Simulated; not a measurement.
# YbP (Fm-3m): from the first guess to the electronic structure, part 3 of 4

Aim: bring YbP (Fm-3m) to zero pressure, then compute its bands, density of states and charges.

DFT PBE+U (U_eff = 6 eV on Yb 4f), scalar-relativistic, plane waves, PAW. Earlier steps stand in the parts before.

## Step 4: Next volume: 22.202 Å³/atom

File input.yaml:

```yaml
crystal:
  lattice:
    - [0.0, 2.8105763243, 2.8105763243]
    - [2.8105763243, 0.0, 2.8105763243]
    - [2.8105763243, 2.8105763243, 0.0]
  atoms:
    - { symbol: Yb, position: [0.5, 0.5, 0.5], spin: 0.05 }
    - { symbol: P, position: [0.0, 0.0, 0.0] }
basis:
  ecutwfc: 420
  ecutrho_ratio: 4
kpoints:
  mp_grid: { grid: [10, 10, 10] }
hamiltonian:
  xc: pbe
  hubbard:
    sites:
      - { species: Yb, l: f, u_eff: 6.0, starting_ns: start.occupation_matrices }
    ns_hold: { iters: 6 }
scf:
  occupations: { method: gaussian, width: 0.05 }
  lower_state_search: "off"
output:
  forces: true
  stress: true
  eigenvalues: true
  populations: true
  hubbard: { sites: [{ species: Yb, l: f }] }
magnetization:
  spin_polarized: true
```

start.occupation_matrices holds the open shells' occupation matrices from the neighbouring geometry.

The run is started by

```bash
dft run input.yaml --threads 4 --pin off --max-ram 10240MiB --backend cpu --events-out ev --progress --plain --runs-dir out
```

Log:

```text
Warning: RAYON_NUM_THREADS=4 ignored (pool sized by the plan → 4); use --threads N
Yb: projections on atomic orbitals take those of the free atom [Kr 4d10] 4f14 5s2 5p6 5d0 6s2, of charge +0.00 (hamiltonian.pseudopotentials.projection_atoms); the dataset's partial waves leave at most 1.5e-4 of an orbital's norm unspanned inside its sphere
P: projections on atomic orbitals take those of the free atom [Ne] 3s2 3p3, of charge +0.00 (hamiltonian.pseudopotentials.projection_atoms); the dataset's partial waves leave at most 1.0e-7 of an orbital's norm unspanned inside its sphere
hamiltonian.hubbard.sites[].starting_ns: atoms 0 take their starting occupation matrices from start.occupation_matrices, whose run converged (SHA-256 )
Engine: dft, x86_64-unknown-linux-gnu
Pseudopotentials: kind: paw
Pseudopotential: Yb, paw, valence charge 24, recommended cutoff 420 eV (normal), Yb.paw
Pseudopotential: P, paw, valence charge 5, recommended cutoff 420 eV (normal), P.paw
Functional definition: PBE
  parameter kappa = 0.804
  parameter beta = 0.06672455060314922
  exchange = pbe_x(kappa = kappa, mu = beta*pi^2/3)
  correlation = pbe_c(beta = beta)
Crystal: 2 atoms, lattice volume = 44.403 Å³
Basis set: ecut = 420 eV, 893 PW (Γ), exchange–correlation on 54×54×54 points (8 copies of the dense FFT grid, shifted against one another)
Bands: 19, of which v1, the nominal top of the filled ones, is band 15 counted from 1 (14 counted from 0)
Symmetry: 48 space group operations
Space group: Fm-3m (ITA 225), of the structure as read, at distance tolerance 3.5e-5 Å
Magnetic group: BNS 225.116 (UNI 1618), of the structure as read, at distance tolerance 3.5e-5 Å
k-points: 47 of 1000
Non-local potential: Yb, projectors of the file, l = 0: 3, l = 1: 2, l = 2: 2, l = 3: 3
Non-local potential: P, projectors of the file, l = 0: 2, l = 1: 2, l = 2: 2
PAW form: soft (Blöchl's): semilocal exchange-correlation on the pseudo side does not see the compensation charge
PAW one-centre angular grid: Yb, 590 points (default); XC on 64 Gauss nodes
PAW one-centre angular grid: P, 110 points (default); XC on 64 Gauss nodes
Initial density: superposition of atomic densities (chi_scale 0.1, normalization cell)
Starting moments: Σ|m| = 0.05 μB on 1 of 2 sites
Initial wavefunctions: pseudopotential atomic-orbital guess
Functional: x = pbe(κ = 0.804, μ = 0.2195149727645171), c = pbe(β = 0.06672455060314922)
iter 1 solved again at ethr=1.78e-3 eV; its pass at ethr=3.10e-3 eV (dr2=5.15e-1 eV) is discarded
SCF iter   1: F=—  HF=-14552.169189 eV  |F-HF|=—  |Δ(HF+E_count)|=         —  Δρ=1.42e-2 (↑1.42e-2 ↓1.30e-2)  dr2=5.22e-1  dr2_m=1.26e-3  M=0.020 μB ∫|m|=0.020 μB  β_m=0.30  ethr=1.78e-3  ⟨swp⟩=1.0  Hψ=11425  notcnv=0
preconditioner: auto → Kerker (q_TF=auto, 2.541 Å⁻¹)  [metal: Δε(μ)=0.009 eV  Ē_g=11.386 eV  σ=0.050 eV  W_gap=0.10  n_scr=14 (ndim 8)  ℏωp=29.0 eV  f_vac=0.000  D(μ)=3.43/eV (n_scr^D=50)]
spin=Collinear: Kerker preconditioning applied to the charge; magnetization (m = ρ↑ − ρ↓) channel mixes plain (no charge-response kernel on spin).
SCF iter   2: F=—  HF=-14552.130499 eV  |F-HF|=—  |Δ(HF+E_count)|=   3.87e-2  Δρ=1.17e-2 (↑1.00e-2 ↓1.17e-2)  dr2=2.48e-1  dr2_m=1.15e-3  M=0.013 μB ∫|m|=0.013 μB  β_m=0.30  ethr=1.78e-3  ⟨swp⟩=2.3  Hψ=2409  notcnv=0
SCF iter   3: F=—  HF=-14552.129617 eV  |F-HF|=—  |Δ(HF+E_count)|=   8.82e-4  Δρ=1.30e-2 (↑1.30e-2 ↓1.16e-2)  dr2=3.40e-1  dr2_m=3.41e-4  M=0.016 μB ∫|m|=0.016 μB  β_m=0.30  ethr=8.54e-4  ⟨swp⟩=2.8  Hψ=3918  notcnv=0  defer=20
SCF iter   4: F=—  HF=-14552.096829 eV  |F-HF|=—  |Δ(HF+E_count)|=   3.28e-2  Δρ=6.11e-3 (↑4.22e-3 ↓6.11e-3)  dr2=4.67e-2  dr2_m=4.64e-4  M=0.009 μB ∫|m|=0.009 μB  β_m=0.30  ethr=8.54e-4  ⟨swp⟩=3.0  Hψ=3466  notcnv=0  defer=30
SCF iter   5: F=—  HF=-14552.099720 eV  |F-HF|=—  |Δ(HF+E_count)|=   2.89e-3  Δρ=6.93e-3 (↑5.39e-3 ↓6.93e-3)  dr2=6.64e-2  dr2_m=2.70e-4  M=0.008 μB ∫|m|=0.008 μB  β_m=0.30  ethr=1.61e-4  ⟨swp⟩=2.8  Hψ=3607  notcnv=0  defer=33
SCF iter   6: F=—  HF=-14552.089829 eV  |F-HF|=—  |Δ(HF+E_count)|=   9.89e-3  Δρ=1.70e-3 (↑7.25e-4 ↓1.70e-3)  dr2=3.65e-3  dr2_m=1.33e-4  M=0.007 μB ∫|m|=0.007 μB  β_m=0.30  ethr=1.61e-4  ⟨swp⟩=3.1  Hψ=3119  notcnv=0  defer=33
SCF iter   7: F=—  HF=-14552.089812 eV  |F-HF|=—  |Δ(HF+E_count)|=   1.64e-5  Δρ=1.41e-3 (↑1.41e-3 ↓7.26e-4)  dr2=1.13e-3  dr2_m=7.06e-5  M=0.007 μB ∫|m|=0.007 μB  β_m=0.30  ethr=1.26e-5  ⟨swp⟩=2.7  Hψ=3559  notcnv=0  defer=33
Mixer restart at iter 7: flushing history
SCF iter   8: F=—  HF=-14552.092456 eV  |F-HF|=—  |Δ(HF+E_count)|=         —  Δρ=3.23e-3 (↑3.23e-3 ↓2.67e-3)  dr2=1.51e-2  dr2_m=3.44e-5  M=0.006 μB ∫|m|=0.006 μB  β_m=0.30  ethr=3.89e-6  ⟨swp⟩=2.1  Hψ=3536  notcnv=0  defer=33
SCF iter   9: F=—  HF=-14552.092379 eV  |F-HF|=—  |Δ(HF+E_count)|=   7.71e-5  Δρ=2.18e-3 (↑1.70e-3 ↓2.18e-3)  dr2=5.05e-3  dr2_m=2.59e-5  M=0.005 μB ∫|m|=0.005 μB  β_m=0.30  ethr=3.89e-6  ⟨swp⟩=3.0  Hψ=4173  notcnv=0  defer=32
SCF iter  10: F=—  HF=-14552.090630 eV  |F-HF|=—  |Δ(HF+E_count)|=   1.75e-3  Δρ=1.06e-3 (↑1.06e-3 ↓7.29e-4)  dr2=1.58e-3  dr2_m=1.25e-5  M=0.005 μB ∫|m|=0.005 μB  β_m=0.30  ethr=3.89e-6  ⟨swp⟩=3.0  Hψ=4028  notcnv=0  defer=32
Mixer restart at iter 10: flushing history
spin-set hold released at iteration 10 (site moments contracting): the magnetisation degrees of freedom join the quasi-Newton model from the next iteration; the mixer history was flushed
SCF iter  11: F=—  HF=-14552.090580 eV  |F-HF|=—  |Δ(HF+E_count)|=   5.02e-5  Δρ=6.97e-4 (↑4.34e-4 ↓6.97e-4)  dr2=3.44e-4  dr2_m=8.31e-6  M=0.005 μB ∫|m|=0.005 μB  β_m=0.22  ethr=3.89e-6  ⟨swp⟩=2.4  Hψ=3344  notcnv=0  defer=32
SCF iter  12: F=—  HF=-14552.090447 eV  |F-HF|=—  |Δ(HF+E_count)|=   1.32e-4  Δρ=2.09e-4 (↑2.09e-4 ↓1.49e-4)  dr2=4.89e-5  dr2_m=7.03e-6  M=0.005 μB ∫|m|=0.005 μB  β_m=0.40  ethr=1.19e-6  ⟨swp⟩=2.0  Hψ=2570  notcnv=0  defer=32
SCF iter  13: F=—  HF=-14552.090499 eV  |F-HF|=—  |Δ(HF+E_count)|=   5.19e-5  Δρ=2.45e-4 (↑1.36e-4 ↓2.45e-4)  dr2=3.72e-5  dr2_m=1.56e-6  M=0.003 μB ∫|m|=0.003 μB  β_m=0.70  ethr=1.68e-7  ⟨swp⟩=2.1  Hψ=3146  notcnv=0  defer=32
SCF iter  14: F=—  HF=-14552.090526 eV  |F-HF|=—  |Δ(HF+E_count)|=   2.63e-5  Δρ=1.75e-4 (↑1.21e-4 ↓1.75e-4)  dr2=3.07e-5  dr2_m=3.96e-7  M=0.002 μB ∫|m|=0.002 μB  β_m=0.70  ethr=1.28e-7  ⟨swp⟩=2.3  Hψ=2681  notcnv=0  defer=32
SCF iter  15: F=—  HF=-14552.090523 eV  |F-HF|=—  |Δ(HF+E_count)|=   2.20e-6  Δρ=3.52e-5 (↑1.22e-5 ↓3.52e-5)  dr2=5.28e-7  dr2_m=1.27e-7  M=0.002 μB ∫|m|=0.002 μB  β_m=0.85  ethr=1.06e-7  ⟨swp⟩=1.9  Hψ=2720  notcnv=0  defer=32
SCF iter  16: F=—  HF=-14552.090524 eV  |F-HF|=—  |Δ(HF+E_count)|=   1.40e-7  Δρ=2.12e-5 (↑2.12e-5 ↓1.17e-5)  dr2=3.35e-7  dr2_m=2.28e-8  M=0.001 μB ∫|m|=0.001 μB  β_m=0.93  ethr=1.82e-9  ⟨swp⟩=2.2  Hψ=3118  notcnv=0  defer=32
iter 17 did not close the SCF: its close was put off for a magnetic moment that had not settled (scf_convergence_deferred on its scf_iter line)
SCF iter  17: F=-14552.090524 eV  HF=-14552.090524 eV  |F-HF|=9.88e-9  |Δ(HF+E_count)|=   1.42e-8  Δρ=8.17e-6 (↑8.17e-6 ↓3.71e-6)  dr2=2.36e-8  dr2_m=1.04e-8  M=0.001 μB ∫|m|=0.001 μB  β_m=0.96  ethr=3.45e-10  ⟨swp⟩=5.9  Hψ=8797  notcnv=0
iter 18 did not close the SCF: its close was put off for a magnetic moment that had not settled (scf_convergence_deferred on its scf_iter line)
SCF iter  18: F=-14552.090524 eV  HF=-14552.090524 eV  |F-HF|=1.31e-10  |Δ(HF+E_count)|=   1.47e-8  Δρ=1.39e-6 (↑1.39e-6 ↓9.24e-7)  dr2=1.79e-10  dr2_m=5.24e-10  M=0.000 μB ∫|m|=0.000 μB  β_m=0.98  ethr=8.13e-11  ⟨swp⟩=3.0  Hψ=7141  notcnv=0
SCF iter  19: F=-14552.090524 eV  HF=-14552.090524 eV  |F-HF|=1.82e-12  |Δ(HF+E_count)|=  9.24e-10  Δρ=1.51e-7 (↑1.48e-7 ↓1.51e-7)  dr2=2.66e-11  dr2_m=3.71e-12  M=0.000 μB ∫|m|=0.000 μB  ethr=1.00e-12  ⟨swp⟩=2.0  Hψ=5709  notcnv=0
WARN: the starting moments were not kept: the SCF closed with an absolute magnetisation of 1.2e-5 μB, where they sum to 0.05 μB in size (1 site). That is at most 0.1 of that sum. Measured as dr2_m measures the in/out step, that magnetisation stands 3.5e-11 eV from none, at or under the dr2_threshold of 1.0e-7 eV: it is no larger than a step whose dr2_m would equal this threshold. The system may hold no moment; this SCF shows only that its start led to no more than that. To try another start: raise the starting moments (crystal.atoms[].spin, magnetization.per_species, magnetization.initial_magnetization, or on a non-collinear deck that types none of these the spinor_matrix: blocks that start its atoms; where the total moment is fixed, keep their sum and leave initial_magnetization as it is; typed ones take the place of any that the run laid by itself, positive ones on a crystal's lanthanoids without a Hubbard term where scf.initial_density.shell_occupations: [] is typed) or, if the notice of its spin-set hold's release reads "site moments contracting" or "site moments show no strong build", lengthen the hold (scf.mixing.spin_hold: { on: { confirm: 4 } }). Each may lead to a state that holds a moment. A second SCF, from the converged charge density, with the starting moments and any scf.initial_density.shell_occupations laid on it anew, would have followed, and was not run: the deck does not ask for one (magnetization.retry_lost_moments is false, the default). To let it run, set magnetization.retry_lost_moments: true and run the deck again, where that key's refused combinations let it; where memory then withholds it, that run's warning says so.
SCF 1 converged in 19 iterations: F = -14552.090524 eV  dr2 = 2.66e-11
SCF converged after 19 iterations
Magnetization: 0.0000 μB (14.5000 up, 14.5000 down)
Absolute magnetization: 0.0000 μB (∫|ρ↑−ρ↓|, with the PAW one-centre terms)
Spin contamination: 0.0000 ħ² per cell (⟨S²⟩ above its minimum at these occupations)
Per-site moments (μB) at R_I (Å): [(3.479765051204823e-6, 1.15936273377375), (6.329615546353586e-6, 1.15936273377375)]
Free energy (F): -14552.090524 eV
Harris-Foulkes:  -14552.090524 eV  (|F-HF|=1.82e-12)
Internal energy: -14552.086631 eV  (E = F + TS)
E sigma→0 (E₀):  -14552.088577 eV
Entropy (-TS):   -0.003893 eV (-1.946 meV/atom)
Fermi energy:    10.440334 eV
--- Per-component energies (eV) ---
  E_band       = 34.094069
  E_kinetic    = 429.945500
  E_local      = -6320.237223  (includes V_loc(G=0)·N_el)
  E_nonlocal   = 581.646974
  E_hartree    = 2770.009915
  E_xc         = -227.164621
  E_vxc        = -267.272938  (∫ρ·V_xc dr)
  E_hubbard    = 0.636535  (on-site DFT+U / exact-exchange correction)
  E_vhub       = -40.075747  (the Hubbard potential's part of the band-sum identity)
  E_paw        = -7922.567036  (= ΣΔE_a)
  E_vpaw       = 110.068017  (= ΣTr[D̂ρ^β])
  E_aug_tail   = 0.000006  (compensation charges beyond the density's cutoff)
  E_ewald      = -3864.356680
  E_smearing   = -0.003893  (= −TS)
  E_closure    = -0.000000  (closes the sum)
  Σ components = -14552.090524   (vs F -14552.090524, Δ=0.00e0)
--- Specified on-site occupations, and those of the state reported ---
  electrons in the specified blocks: 13.7709 specified, 13.7829 found
  site 0 (l=f) ↓: largest change of an orbital's occupation 0.0010; electrons 6.8854 specified, 6.8915 found; spectral distance 0.0024
  site 0 (l=f) ↑: largest change of an orbital's occupation 0.0010; electrons 6.8855 specified, 6.8915 found; spectral distance 0.0024
--- Forces (eV/Å), atoms counted from 1 ---
  atom   1  Yb     0.00000000    -0.00000000    -0.00000000
  atom   2  P     -0.00000000    -0.00000000    -0.00000000
  max |Σ_I F_I| component: 1.32e-28 eV/Å
--- Stress (GPa, compression-positive) ---
        3.058647       0.000000       0.000000
       -0.000000       3.058647       0.000000
        0.000000       0.000000       3.058647
  P = ⅓ Tr σ = 3.0586 GPa (30.586 kbar)
--- Band table (eV; the first three rows and the last of 94) ---
  k-point 0 ↑: bands = ["-38.8522", "-11.2201", "-11.2201", "-11.2201", "0.4917", "9.1132", "9.1132", "9.1132", "9.2564", "9.3927", "9.3927", "9.3927", "12.0097", "12.0097", "12.0097", "13.9356", "13.9356", "13.9356", "14.9014"]
  k-point 1 ↑: bands = ["-38.8516", "-11.2450", "-11.2224", "-11.2224", "0.6226", "9.0499", "9.1207", "9.1207", "9.2620", "9.3822", "9.3822", "9.3930", "11.2711", "11.6020", "11.6020", "14.1413", "14.1804", "14.1804", "15.4455"]
  k-point 2 ↑: bands = ["-38.8498", "-11.3089", "-11.2284", "-11.2284", "0.9881", "8.7550", "9.1458", "9.1458", "9.2756", "9.3564", "9.3564", "9.3939", "10.1878", "10.8915", "10.8915", "14.3408", "14.7552", "14.7552", "16.6924"]
  k-point 46 ↓: bands = ["-38.8432", "-11.3800", "-11.3426", "-11.3092", "1.9787", "8.6761", "8.8164", "8.9923", "9.3415", "9.3667", "9.3928", "9.4262", "9.4528", "9.6054", "9.8046", "14.3705", "15.8860", "16.2683", "18.2247"]
Occupation matrices written to <dir>
--- Löwdin populations: 2 sites ---
  site symbol       q [e]    m [muB]
     0     Yb     24.0623     0.0000
     1      P      4.9056     0.0000
  spilling = 0.001106 (of n_electrons = 29.000000)
--- Occupation matrices: 1 shell (run DFT+U table (all-electron-ortho-atomic); ε = 6.00e-5) ---
  Yb0 f_4F: site group Oh (m-3m)
  Yb0 f_4F up     Tr n = 6.8915  λ = 0.973 0.973 0.973 0.992 0.992 0.992 0.998  [3× z3 0.33 (T1u 1.00) T1u(1.00) | 3× z(x2-y2) 0.33 (T2u 1.00) T2u(1.00) | xyz 1.00 (A2u 1.00) A2u(1.00)]
  Yb0 f_4F dn     Tr n = 6.8915  λ = 0.973 0.973 0.973 0.992 0.992 0.992 0.998  [3× z3 0.33 (T1u 1.00) T1u(1.00) | 3× z(x2-y2) 0.33 (T2u 1.00) T2u(1.00) | xyz 1.00 (A2u 1.00) A2u(1.00)]
  specified occupation → Yb0 f_4F up: matrix, ‖Δ‖_F = 0.0024, Tr Δ = -0.0060, displaced = 0.0030, d_λ = 0.0024; orbital distance = 0.0000
  specified occupation → Yb0 f_4F dn: matrix, ‖Δ‖_F = 0.0024, Tr Δ = -0.0060, displaced = 0.0030, d_λ = 0.0024; orbital distance = 0.0000
  Tr n, λ and their labels are of the run-group-symmetrised matrices; stabiliser: 96 of 96 elements of G0×{1,Θ} (closed), max defect 1.5e-6 at τ = 1.3e-5
```

Wall time 2.9 s (4 threads of Intel Xeon Platinum 8375C at 2.90GHz (Ice Lake), shared host); peak memory 0.49 GiB.

Read off: volume 22.202 Å³/atom, pressure 3.06 GPa, a metal on this mesh, no moment left.

## Step 5: Next volume: 23.402 Å³/atom

Edit input.yaml of step 4 so:

```diff
@@ -2,5 +2,5 @@
   lattice:
-    - [0.0, 2.8105763243, 2.8105763243]
-    - [2.8105763243, 0.0, 2.8105763243]
-    - [2.8105763243, 2.8105763243, 0.0]
+    - [0.0, 2.860328606, 2.860328606]
+    - [2.860328606, 0.0, 2.860328606]
+    - [2.860328606, 2.860328606, 0.0]
   atoms:
```

The open shells start from the occupation matrices of the run at the neighbouring geometry (file start.occupation_matrices).

The run is started by

```bash
dft run input.yaml --threads 4 --pin off --max-ram 10240MiB --backend cpu --events-out ev --progress --plain --runs-dir out
```

Log (excerpt; [...] marks lines left out):

```text
Warning: RAYON_NUM_THREADS=4 ignored (pool sized by the plan → 4); use --threads N
Yb: projections on atomic orbitals take those of the free atom [Kr 4d10] 4f14 5s2 5p6 5d0 6s2, of charge +0.00 (hamiltonian.pseudopotentials.projection_atoms); the dataset's partial waves leave at most 1.5e-4 of an orbital's norm unspanned inside its sphere
P: projections on atomic orbitals take those of the free atom [Ne] 3s2 3p3, of charge +0.00 (hamiltonian.pseudopotentials.projection_atoms); the dataset's partial waves leave at most 1.0e-7 of an orbital's norm unspanned inside its sphere
[...]
WARN: the starting moments were not kept: the SCF closed with an absolute magnetisation of 9.7e-6 μB, where they sum to 0.05 μB in size (1 site). That is at most 0.1 of that sum. Measured as dr2_m measures the in/out step, that magnetisation stands 2.1e-11 eV from none, at or under the [...]
  Yb0 f_4F dn     Tr n = 6.9000  λ = 0.974 0.974 0.974 0.993 0.993 0.993 0.998  [3× z3 0.33 (T1u 1.00) T1u(1.00) | 3× z(x2-y2) 0.33 (T2u 1.00) T2u(1.00) | xyz 1.00 (A2u 1.00) A2u(1.00)]
  specified occupation → Yb0 f_4F up: matrix, ‖Δ‖_F = 0.0034, Tr Δ = -0.0085, displaced = 0.0042, d_λ = 0.0034; orbital distance = 0.0000
  specified occupation → Yb0 f_4F dn: matrix, ‖Δ‖_F = 0.0034, Tr Δ = -0.0085, displaced = 0.0042, d_λ = 0.0034; orbital distance = 0.0000
  Tr n, λ and their labels are of the run-group-symmetrised matrices; stabiliser: 96 of 96 elements of G0×{1,Θ} (closed), max defect 1.2e-6 at τ = 1.6e-5
```

Run time: 3.2 s. Hardware: 4 threads of Intel Xeon Platinum 8375C at 2.90GHz (Ice Lake), shared host; peak memory 0.51 GiB.

This gives: volume 23.402 Å³/atom, pressure -0.11 GPa, no gap, no moment left.

[end of part 3 of 4]
